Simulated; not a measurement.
**C₁₆H₁₀: a spread of methods and bases**

How do the results and run time of C₁₆H₁₀ respond when the settings are drawn wide?

Computed with an electronic-structure code, Gaussian basis. Level: the settings change from run to run.

## 1. The geometry

The structure was relaxed beforehand with PBE0-D4 in a triple-zeta def2 set.

SMILES `c1ccc2c(c1)-c1cccc3cccc-2c13`, 26 atoms, charge 0, spin multiplicity 1.

Atoms are counted from 1 here; the program's logs count them from 0.

Bond lengths: C1–C2 1.389 Å, C1–C6 1.391 Å, C1–H17 1.084 Å, C2–C3 1.391 Å, C2–H18 1.084 Å, C3–C4 1.382 Å, C3–H19 1.084 Å, C4–C5 1.417 Å, C4–C15 1.466 Å, C5–C6 1.382 Å, C5–C7 1.466 Å, C6–H20 1.084 Å, C7–C8 1.371 Å, C7–C16 1.409 Å, C8–C9 1.414 Å, C8–H21 1.085 Å, C9–C10 1.375 Å, C9–H22 1.084 Å and more. Angles: C2–C1–C6 120.8°, C2–C1–H17 119.6°, C6–C1–H17 119.6°, C1–C2–C3 120.8°, C1–C2–H18 119.6°, C3–C2–H18 119.6°, C2–C3–C4 118.9°, C2–C3–H19 120.2°, C4–C3–H19 120.9°, C3–C4–C5 120.3°, C3–C4–C15 131.6°, C5–C4–C15 108.1°, C4–C5–C6 120.3°, C4–C5–C7 108.1°, C6–C5–C7 131.6°, C1–C6–C5 118.9°, C1–C6–H20 120.2°, C5–C6–H20 120.9° and more.

Coordinates:

```
C    -3.1702   -1.8539   -0.6168
C    -2.9095   -2.2167    0.6987
C    -1.7831   -1.7379    1.3590
C    -0.9226   -0.8918    0.6849
C    -1.1884   -0.5218   -0.6565
C    -2.3108   -1.0034   -1.3040
C    -0.1158    0.3724   -1.1031
C     0.1792    1.0408   -2.2630
C     1.3481    1.8358   -2.3088
C     2.1988    1.9637   -1.2357
C     1.9194    1.2852   -0.0258
C     2.6755    1.3001    1.1702
C     2.2534    0.5756    2.2603
C     1.0726   -0.2028    2.2461
C     0.3207   -0.2353    1.1003
C     0.7621    0.5103   -0.0103
H    -4.0537   -2.2383   -1.1133
H    -3.5922   -2.8808    1.2163
H    -1.5881   -2.0268    2.3860
H    -2.5226   -0.7258   -2.3307
H    -0.4565    0.9755   -3.1393
H     1.5787    2.3633   -3.2275
H     3.0844    2.5848   -1.3163
H     3.5883    1.8834    1.2266
H     2.8460    0.5993    3.1679
H     0.7866   -0.7549    3.1347
```

## 2. PBE0/def2-mTZVPP

Set apart from the defaults: charge +1, multiplicity 2, coordinates scaled by 1.05, the search for lower states set to full.

Input file in.yaml:

```yaml
crystal:
  periodic: [false, false, false]
  atoms:
    - {symbol: C, position_ang: [-3.328667, -1.946590, -0.647665]}
    - {symbol: C, position_ang: [-3.055009, -2.327551, 0.733598]}
    - {symbol: C, position_ang: [-1.872288, -1.824778, 1.426981]}
    - {symbol: C, position_ang: [-0.968726, -0.936404, 0.719100]}
    - {symbol: C, position_ang: [-1.247788, -0.547922, -0.689314]}
    - {symbol: C, position_ang: [-2.426303, -1.053520, -1.369163]}
    - {symbol: C, position_ang: [-0.121620, 0.390989, -1.158238]}
    - {symbol: C, position_ang: [0.188124, 1.092807, -2.376170]}
    - {symbol: C, position_ang: [1.415464, 1.927589, -2.424238]}
    - {symbol: C, position_ang: [2.308715, 2.061907, -1.297530]}
    - {symbol: C, position_ang: [2.015403, 1.349482, -0.027112]}
    - {symbol: C, position_ang: [2.809266, 1.365142, 1.228704]}
    - {symbol: C, position_ang: [2.366029, 0.604389, 2.373346]}
    - {symbol: C, position_ang: [1.126189, -0.212992, 2.358438]}
    - {symbol: C, position_ang: [0.336758, -0.247096, 1.155320]}
    - {symbol: C, position_ang: [0.800206, 0.535783, -0.010764]}
    - {symbol: H, position_ang: [-4.256431, -2.350219, -1.168943]}
    - {symbol: H, position_ang: [-3.771817, -3.024850, 1.277066]}
    - {symbol: H, position_ang: [-1.667541, -2.128133, 2.505255]}
    - {symbol: H, position_ang: [-2.648749, -0.762132, -2.447232]}
    - {symbol: H, position_ang: [-0.479352, 1.024240, -3.296219]}
    - {symbol: H, position_ang: [1.657671, 2.481501, -3.388861]}
    - {symbol: H, position_ang: [3.238615, 2.714087, -1.382097]}
    - {symbol: H, position_ang: [3.767692, 1.977609, 1.287921]}
    - {symbol: H, position_ang: [2.988255, 0.629286, 3.326342]}
    - {symbol: H, position_ang: [0.825884, -0.792624, 3.291474]}
basis:
  gaussian: {orbitals: def2-mTZVPP}
total_charge: 1
magnetization: {spin_polarized: true, initial_magnetization: 1}
hamiltonian: {xc: {name: PBE0}}
scf: {lower_state_search: full}
output: {forces: true}
```

Launch:

```sh
$ dft run in.yaml --threads 11 --pin off --events-out ev --progress --plain --max-ram 174080MiB --backend cuda --devices 0, --max-vram 75GiB
```

Standard output (excerpt; [...] marks lines left out):

```text
Functional definition: PBE0
  name "PBE0"
  cite "Adamo & Barone, J. Chem. Phys. 110, 6158 (1999) doi:10.1063/1.478522"
  cite "Perdew, Burke & Ernzerhof, Phys. Rev. Lett. 77, 3865 (1996) doi:10.1103/PhysRevLett.77.3865"
  parent pbe
[...]
3282 factors; integrals over basis functions are off by at most 1.3e-3 eV
[...]
mean field -16730.36316623 eV, -614.8295061116 hartree, gradient 3.1e-7 eV, S^2 0.772796; 7 other end points of the search recorded, 0 dependent functions left out
[...]
reference -16730.36320712 eV, -614.8295076141 hartree; 53, 52 occupied and 301, 302 virtual orbitals, 3282 factors
Total energy: -16730.36320712 eV, -614.8295076141 hartree
Atom 0 at    -3.328667    -1.946590    -0.647665 Å, force     0.651314    -0.085180     1.271444 eV/Å
Atom 1 at    -3.055009    -2.327551     0.733598 Å, force     0.145613     0.618709    -1.282237 eV/Å
Atom 2 at    -1.872288    -1.824778     1.426981 Å, force     0.375832     0.616112    -0.898868 eV/Å
Atom 3 at    -0.968726    -0.936404     0.719100 Å, force    -0.359203     0.022616    -0.639883 eV/Å
Atom 4 at    -1.247788    -0.547922    -0.689314 Å, force    -0.104096    -0.332404     0.646263 eV/Å
Atom 5 at    -2.426303    -1.053520    -1.369163 Å, force     0.729294     0.123762     0.884014 eV/Å
Atom 6 at    -0.121620     0.390989    -1.158238 Å, force     0.549918    -0.073439     1.076825 eV/Å
[...]
Atom 10 at     2.015403     1.349482    -0.027112 Å, force    -0.623717    -0.417119     0.008486 eV/Å
Atom 11 at     2.809266     1.365142     1.228704 Å, force    -0.764797    -0.303534    -0.501935 eV/Å
Atom 12 at     2.366029     0.604389     2.373346 Å, force    -1.081070    -0.539082    -0.439925 eV/Å
Atom 13 at     1.126189    -0.212992     2.358438 Å, force     0.980595     0.806932    -0.382171 eV/Å
Atom 14 at     0.336758    -0.247096     1.155320 Å, force     0.121681     0.523008    -1.085846 eV/Å
Atom 15 at     0.800206     0.535783    -0.010764 Å, force    -0.135485    -0.091104     0.001829 eV/Å
Atom 16 at    -4.256431    -2.350219    -1.168943 Å, force     1.404711     0.611016     0.789378 eV/Å
Atom 17 at    -3.771817    -3.024850     1.277066 Å, force     1.085257     1.055749    -0.823061 eV/Å
Atom 18 at    -1.667541    -2.128133     2.505255 Å, force    -0.323335     0.442129    -1.612055 eV/Å
Atom 19 at    -2.648749    -0.762132    -2.447232 Å, force     0.315288    -0.447141     1.612288 eV/Å
Atom 20 at    -0.479352     1.024240    -3.296219 Å, force     1.028986     0.123186     1.375578 eV/Å
Atom 21 at     1.657671     2.481501    -3.388861 Å, force    -0.379963    -0.842021     1.446813 eV/Å
Atom 22 at     3.238615     2.714087    -1.382097 Å, force    -1.387164    -0.964679     0.105678 eV/Å
Atom 23 at     3.767692     1.977609     1.287921 Å, force    -1.421654    -0.916649    -0.068006 eV/Å
Atom 24 at     2.988255     0.629286     3.326342 Å, force    -0.950019    -0.048440    -1.428981 eV/Å
Atom 25 at     0.825884    -0.792624     3.291474 Å, force     0.479786     0.887435    -1.395827 eV/Å
Dipole moment:     0.155787     0.104359    -0.002100 e Å
```

Wall time 11 s (1 × H100 with 11 threads of AMD EPYC 7R13, shared host).

Largest force 1.723 eV/Å, ⟨S²⟩ 0.773.

## 3. r2SCAN0/6-31++G**

Options: charge +1, multiplicity 2, atoms shaken by 0.03 Å, high accuracy.

Input file in.yaml:

```yaml
crystal:
  periodic: [false, false, false]
  atoms:
    - {symbol: C, position_ang: [-3.165551, -1.792706, -0.651086]}
    - {symbol: C, position_ang: [-2.899238, -2.170848, 0.712046]}
    - {symbol: C, position_ang: [-1.767103, -1.726948, 1.409024]}
    - {symbol: C, position_ang: [-0.929812, -0.823019, 0.667699]}
    - {symbol: C, position_ang: [-1.189033, -0.527497, -0.676252]}
    - {symbol: C, position_ang: [-2.283887, -1.058569, -1.270986]}
    - {symbol: C, position_ang: [-0.137439, 0.328124, -1.151124]}
    - {symbol: C, position_ang: [0.198339, 1.067169, -2.315665]}
    - {symbol: C, position_ang: [1.313265, 1.873875, -2.295130]}
    - {symbol: C, position_ang: [2.213513, 1.893422, -1.206147]}
    - {symbol: C, position_ang: [1.960829, 1.211898, -0.020908]}
    - {symbol: C, position_ang: [2.727852, 1.267838, 1.203098]}
    - {symbol: C, position_ang: [2.322259, 0.553766, 2.256270]}
    - {symbol: C, position_ang: [1.077599, -0.217394, 2.269419]}
    - {symbol: C, position_ang: [0.292553, -0.265363, 1.070161]}
    - {symbol: C, position_ang: [0.768144, 0.492327, 0.031443]}
    - {symbol: H, position_ang: [-4.013150, -2.240934, -1.140288]}
    - {symbol: H, position_ang: [-3.623273, -2.846555, 1.194865]}
    - {symbol: H, position_ang: [-1.564610, -1.997151, 2.347295]}
    - {symbol: H, position_ang: [-2.511410, -0.695634, -2.369320]}
    - {symbol: H, position_ang: [-0.390786, 0.963094, -3.185569]}
    - {symbol: H, position_ang: [1.633696, 2.374296, -3.206432]}
    - {symbol: H, position_ang: [3.117166, 2.568554, -1.243690]}
    - {symbol: H, position_ang: [3.616291, 1.908797, 1.193127]}
    - {symbol: H, position_ang: [2.840846, 0.590669, 3.224921]}
    - {symbol: H, position_ang: [0.806840, -0.743707, 3.090589]}
basis:
  gaussian: {orbitals: "6-31++G**"}
total_charge: 1
magnetization: {spin_polarized: true, initial_magnetization: 1}
hamiltonian: {xc: {name: r2SCAN0}}
accuracy: high
output: {forces: true}
```

The command is unchanged.

Standard output (excerpt; [...] marks lines left out):

```text
Functional definition: r2SCAN0
  name "r2SCAN0"
  cite "Bursch, Neugebauer, Ehlert & Grimme, J. Chem. Phys. 156, 134105 (2022) doi:10.1063/5.0086040"
  cite "Furness, Kaplan, Ning, Perdew & Sun, J. Phys. Chem. Lett. 11, 8208 (2020) doi:10.1021/acs.jpclett.0c02405"
  cite "Furness, Kaplan, Ning, Perdew & Sun, J. Phys. Chem. Lett. 11, 9248 (2020) doi:10.1021/acs.jpclett.0c03077"
  parent r2scan
[...]
7772 factors; integrals over basis functions are off by at most 6.0e-8 eV
[...]
mean field -16735.80726357 eV, -615.0295729986 hartree, gradient 9.2e-8 eV, S^2 0.830329; 7 other end points of the search recorded, 1 dependent functions left out
[...]
reference -16735.80728229 eV, -615.0295736867 hartree; 53, 52 occupied and 310, 311 virtual orbitals, 7772 factors
Total energy: -16735.80728229 eV, -615.0295736867 hartree
[...]
Atom 16 at    -4.013150    -2.240934    -1.140288 Å, force    -0.204148     0.205159    -0.082208 eV/Å
Atom 17 at    -3.623273    -2.846555     1.194865 Å, force     0.514805     0.402310    -0.163940 eV/Å
Atom 18 at    -1.564610    -1.997151     2.347295 Å, force     0.754480    -1.033853     3.652560 eV/Å
Atom 19 at    -2.511410    -0.695634    -2.369320 Å, force     0.548243    -1.065070     2.224639 eV/Å
Atom 20 at    -0.390786     0.963094    -3.185569 Å, force    -0.554992     0.112538    -0.898157 eV/Å
Atom 21 at     1.633696     2.374296    -3.206432 Å, force    -0.324763     0.115415     0.222693 eV/Å
Atom 22 at     3.117166     2.568554    -1.243690 Å, force    -1.076545    -0.958962    -0.178156 eV/Å
Atom 23 at     3.616291     1.908797     1.193127 Å, force    -0.269055    -0.424309     0.296339 eV/Å
Atom 24 at     2.840846     0.590669     3.224921 Å, force    -0.036801     0.007205    -0.674751 eV/Å
Atom 25 at     0.806840    -0.743707     3.090589 Å, force    -0.729799    -1.483419     2.630324 eV/Å
Dipole moment:     0.027346     0.091193    -0.174852 e Å
```

It took 19 s on 1 × H100 with 11 threads of AMD EPYC 7R13, shared host; peak host memory 2.4 GiB.

Largest force 7.190 eV/Å, ⟨S²⟩ 0.830.

## 4. B3LYP/def2-TZVPD

Input file in.yaml:

```yaml
crystal:
  periodic: [false, false, false]
  atoms:
    - {symbol: C, position_ang: [-3.170159, -1.853895, -0.616824]}
    - {symbol: C, position_ang: [-2.909532, -2.216715, 0.698665]}
    - {symbol: C, position_ang: [-1.783131, -1.737883, 1.359030]}
    - {symbol: C, position_ang: [-0.922596, -0.891814, 0.684857]}
    - {symbol: C, position_ang: [-1.188370, -0.521830, -0.656490]}
    - {symbol: C, position_ang: [-2.310765, -1.003352, -1.303964]}
    - {symbol: C, position_ang: [-0.115829, 0.372370, -1.103084]}
    - {symbol: C, position_ang: [0.179165, 1.040768, -2.263019]}
    - {symbol: C, position_ang: [1.348061, 1.835799, -2.308798]}
    - {symbol: C, position_ang: [2.198777, 1.963720, -1.235743]}
    - {symbol: C, position_ang: [1.919431, 1.285221, -0.025821]}
    - {symbol: C, position_ang: [2.675491, 1.300135, 1.170194]}
    - {symbol: C, position_ang: [2.253361, 0.575609, 2.260330]}
    - {symbol: C, position_ang: [1.072561, -0.202849, 2.246131]}
    - {symbol: C, position_ang: [0.320722, -0.235329, 1.100305]}
    - {symbol: C, position_ang: [0.762101, 0.510269, -0.010251]}
    - {symbol: H, position_ang: [-4.053744, -2.238304, -1.113279]}
    - {symbol: H, position_ang: [-3.592206, -2.880810, 1.216253]}
    - {symbol: H, position_ang: [-1.588134, -2.026793, 2.385957]}
    - {symbol: H, position_ang: [-2.522618, -0.725840, -2.330697]}
    - {symbol: H, position_ang: [-0.456526, 0.975467, -3.139257]}
    - {symbol: H, position_ang: [1.578734, 2.363334, -3.227487]}
    - {symbol: H, position_ang: [3.084395, 2.584845, -1.316283]}
    - {symbol: H, position_ang: [3.588278, 1.883437, 1.226592]}
    - {symbol: H, position_ang: [2.845957, 0.599320, 3.167945]}
    - {symbol: H, position_ang: [0.786556, -0.754880, 3.134738]}
basis:
  gaussian: {orbitals: def2-TZVPD}
hamiltonian: {xc: {name: B3LYP}}
output: {forces: true}
```

The command is unchanged.

Standard output (excerpt; [...] marks lines left out):

```text
Functional definition: B3LYP
  name "B3LYP"
  cite "Stephens, Devlin, Chabalowski & Frisch, J. Phys. Chem. 98, 11623 (1994) doi:10.1021/j100096a001"
  cite "Becke, Phys. Rev. A 38, 3098 (1988) doi:10.1103/PhysRevA.38.3098"
  cite "Lee, Yang & Parr, Phys. Rev. B 37, 785 (1988) doi:10.1103/PhysRevB.37.785"
  cite "Vosko, Wilk & Nusair, Can. J. Phys. 58, 1200 (1980) doi:10.1139/p80-159"
[...]
3294 factors; their error is unknown
[...]
mean field -16761.30068437 eV, -615.9664389330 hartree, gradient 4.9e-5 eV, S^2 0.000000; 0 other end points of the search recorded, 0 dependent functions left out
[...]
reference -16761.30112702 eV, -615.9664551999 hartree; 53, 53 occupied and 629, 629 virtual orbitals, 3294 factors
Total energy: -16761.30112702 eV, -615.9664551999 hartree
Atom 0 at    -3.170159    -1.853895    -0.616824 Å, force    -0.202313    -0.088683    -0.111392 eV/Å
[...]
Atom 16 at    -4.053744    -2.238304    -1.113279 Å, force     0.029711     0.010905     0.021463 eV/Å
Atom 17 at    -3.592206    -2.880810     1.216253 Å, force     0.021064     0.022976    -0.022245 eV/Å
Atom 18 at    -1.588134    -2.026793     2.385957 Å, force    -0.012996     0.006142    -0.036026 eV/Å
Atom 19 at    -2.522618    -0.725840    -2.330697 Å, force     0.001180    -0.013787     0.036315 eV/Å
Atom 20 at    -0.456526     0.975467    -3.139257 Å, force     0.028191     0.007441     0.027876 eV/Å
Atom 21 at     1.578734     2.363334    -3.227487 Å, force    -0.009152    -0.017825     0.028495 eV/Å
Atom 22 at     3.084395     2.584845    -1.316283 Å, force    -0.032578    -0.021441    -0.000886 eV/Å
Atom 23 at     3.588278     1.883437     1.226592 Å, force    -0.032093    -0.022126     0.001706 eV/Å
Atom 24 at     2.845957     0.599320     3.167945 Å, force    -0.020548    -0.001941    -0.028144 eV/Å
Atom 25 at     0.786556    -0.754880     3.134738 Å, force     0.016958     0.022902    -0.028499 eV/Å
Dipole moment:     0.059220     0.039674    -0.000790 e Å
```

Run time: 4.9 s. Hardware: 1 × H100 with 11 threads of AMD EPYC 7R13, shared host.

Largest force 0.259 eV/Å, dipole 0.34 D.

## 5. wB97X/pcseg-2

This run has high accuracy.

in.yaml: that of step 4 with these lines changed.

```diff
@@ -30,4 +30,5 @@
 basis:
-  gaussian: {orbitals: def2-TZVPD}
-hamiltonian: {xc: {name: B3LYP}}
+  gaussian: {orbitals: pcseg-2}
+hamiltonian: {xc: {name: wB97X}}
+accuracy: high
 output: {forces: true}
```

The command is unchanged.

Standard output (excerpt; [...] marks lines left out):

```text
Functional definition: wB97X
  name "wB97X"
  cite "Chai & Head-Gordon, J. Chem. Phys. 128, 084106 (2008) doi:10.1063/1.2834918"
  cite "Becke, J. Chem. Phys. 107, 8554 (1997) doi:10.1063/1.475007"
[...]
  # The coefficients of nought are those of the uniform gas.
[...]
      + exact_x_lr(omega)
[...]
      + integral(e_c_pw_opposite_spin*poly(b97_u_opposite, 1, cos1, cos2, cos3, cos4))
11571 factors; integrals over basis functions are off by at most 1.1e-7 eV
997 factors; integrals over basis functions are off by at most 1.9e-9 eV
[...]
mean field -16756.03864842 eV, -615.7730626784 hartree, gradient 5.3e-8 eV, S^2 0.000000; 0 other end points of the search recorded, 0 dependent functions left out
[...]
reference -16756.03864263 eV, -615.7730624658 hartree; 53, 53 occupied and 567, 567 virtual orbitals, 11571 factors
Total energy: -16756.03864263 eV, -615.7730624658 hartree
[...]
Atom 16 at    -4.053744    -2.238304    -1.113279 Å, force     0.046219     0.018029     0.030868 eV/Å
Atom 17 at    -3.592206    -2.880810     1.216253 Å, force     0.033764     0.035401    -0.032047 eV/Å
Atom 18 at    -1.588134    -2.026793     2.385957 Å, force    -0.003458     0.015841    -0.044273 eV/Å
Atom 19 at    -2.522618    -0.725840    -2.330697 Å, force     0.013924    -0.008551     0.044266 eV/Å
Atom 20 at    -0.456526     0.975467    -3.139257 Å, force     0.022645    -0.002173     0.042450 eV/Å
Atom 21 at     1.578734     2.363334    -3.227487 Å, force    -0.008604    -0.025699     0.048708 eV/Å
Atom 22 at     3.084395     2.584845    -1.316283 Å, force    -0.041754    -0.028111     0.000514 eV/Å
Atom 23 at     3.588278     1.883437     1.226592 Å, force    -0.041773    -0.028094     0.000557 eV/Å
Atom 24 at     2.845957     0.599320     3.167945 Å, force    -0.027998     0.001320    -0.048263 eV/Å
Atom 25 at     0.786556    -0.754880     3.134738 Å, force     0.005684     0.021263    -0.042845 eV/Å
Dipole moment:     0.045926     0.030775    -0.000610 e Å
```

Wall time 20 s (1 × H100 with 11 threads of AMD EPYC 7R13, shared host); peak host memory 3.4 GiB.

Largest force 0.531 eV/Å, dipole 0.27 D.

## 6. PBEsol/x2c-TZVPPall

This run has a point charge of -1.00 e beside it, relativity set to scalar.

in.yaml: that of step 5 with these lines changed.

```diff
@@ -30,5 +30,3 @@
 basis:
-  gaussian: {orbitals: pcseg-2}
-hamiltonian: {xc: {name: wB97X}}
-accuracy: high
-output: {forces: true}
+  gaussian: {orbitals: x2c-TZVPPall, point_charges: [{charge: -1.00, position_ang: [7.130, 0.914, 0.368]}]}
+hamiltonian: {xc: {name: PBEsol}, pseudopotentials: {relativity: scalar}}
```

Same command.

Standard output:

```text
Functional definition: PBEsol
  name "PBEsol"
  cite "Perdew et al., Phys. Rev. Lett. 100, 136406 (2008) doi:10.1103/PhysRevLett.100.136406"
  cite "Perdew, Burke & Ernzerhof, Phys. Rev. Lett. 77, 3865 (1996) doi:10.1103/PhysRevLett.77.3865"
  parent pbesol
  exchange = pbesol_x
  correlation = pbesol_c
3470 factors; their error is unknown
mean field evaluation 1: about -16646.4392 eV, gradient 1.1e2 eV
mean field evaluation 2: about -16603.4676 eV, gradient 1.7e2 eV
mean field evaluation 4: about -16672.9249 eV, gradient 3.2e1 eV
mean field evaluation 8: about -16675.6448 eV, gradient 6.2e-1 eV
mean field evaluation 16: about -16675.5523 eV, gradient 1.5e-2 eV
mean field -16675.55225075 eV, -612.8152421197 hartree, gradient 4.6e-5 eV, S^2 0.000000; 0 other end points of the search recorded, 0 dependent functions left out
reference -16675.55231477 eV, -612.8152444724 hartree; 53, 53 occupied and 583, 583 virtual orbitals, 3470 factors
Total energy: -16675.55231477 eV, -612.8152444724 hartree
Relativity: scalar
```

Wall time 3.6 s (1 × H100 with 11 threads of AMD EPYC 7R13, shared host).

## 7. r2SCAN0/ANO-RCC-VTZP

This run has density fitting with cc-pVTZ-jkfit, a point charge of 0.50 e beside it, D4 dispersion.

in.yaml: that of step 6 with these lines changed.

```diff
@@ -30,3 +30,4 @@
 basis:
-  gaussian: {orbitals: x2c-TZVPPall, point_charges: [{charge: -1.00, position_ang: [7.130, 0.914, 0.368]}]}
-hamiltonian: {xc: {name: PBEsol}, pseudopotentials: {relativity: scalar}}
+  gaussian: {orbitals: ANO-RCC-VTZP, fitting: {mean_field: cc-pVTZ-jkfit}, point_charges: [{charge: 0.50, position_ang: [6.263, -0.623, -0.136]}]}
+hamiltonian: {xc: {name: r2SCAN0}, dispersion: d4}
+output: {forces: true}
```

Launched as before.

Standard output (excerpt; [...] marks lines left out):

```text
Functional definition: r2SCAN0
  name "r2SCAN0"
  cite "Bursch, Neugebauer, Ehlert & Grimme, J. Chem. Phys. 156, 134105 (2022) doi:10.1063/5.0086040"
  cite "Furness, Kaplan, Ning, Perdew & Sun, J. Phys. Chem. Lett. 11, 8208 (2020) doi:10.1021/acs.jpclett.0c02405"
  cite "Furness, Kaplan, Ning, Perdew & Sun, J. Phys. Chem. Lett. 11, 9248 (2020) doi:10.1021/acs.jpclett.0c03077"
  parent r2scan
[...]
1564 factors; integrals over basis functions are off by at most 4.1e-1 eV
[...]
mean field -16756.97638628 eV, -615.8075239093 hartree, gradient 1.7e-5 eV, S^2 0.000000; 0 other end points of the search recorded, 0 dependent functions left out
[...]
reference -16756.97640759 eV, -615.8075246924 hartree; 53, 53 occupied and 567, 567 virtual orbitals, 1564 factors
Total energy: -16757.32498544 eV, -615.8203346921 hartree
Relativity: scalar
[...]
Atom 16 at    -4.053744    -2.238304    -1.113279 Å, force     0.171074     0.075450     0.100356 eV/Å
Atom 17 at    -3.592206    -2.880810     1.216253 Å, force     0.130622     0.131698    -0.102972 eV/Å
Atom 18 at    -1.588134    -2.026793     2.385957 Å, force    -0.039639     0.056193    -0.187271 eV/Å
Atom 19 at    -2.522618    -0.725840    -2.330697 Å, force     0.037742    -0.048564     0.192396 eV/Å
Atom 20 at    -0.456526     0.975467    -3.139257 Å, force     0.120131     0.018647     0.169261 eV/Å
Atom 21 at     1.578734     2.363334    -3.227487 Å, force    -0.051125    -0.090573     0.172558 eV/Å
Atom 22 at     3.084395     2.584845    -1.316283 Å, force    -0.167309    -0.067435     0.012092 eV/Å
Atom 23 at     3.588278     1.883437     1.226592 Å, force    -0.165166    -0.026316     0.015691 eV/Å
Atom 24 at     2.845957     0.599320     3.167945 Å, force    -0.124059     0.011304    -0.140105 eV/Å
Atom 25 at     0.786556    -0.754880     3.134738 Å, force     0.050048     0.113874    -0.164591 eV/Å
Dipole moment:    -0.285311    -0.025361    -0.032706 e Å
```

Wall time 11 s (1 × H100 with 11 threads of AMD EPYC 7R13, shared host); peak host memory 2.5 GiB.

Largest force 0.212 eV/Å, dipole 1.38 D.

(Part 1 of 2 ends here.)
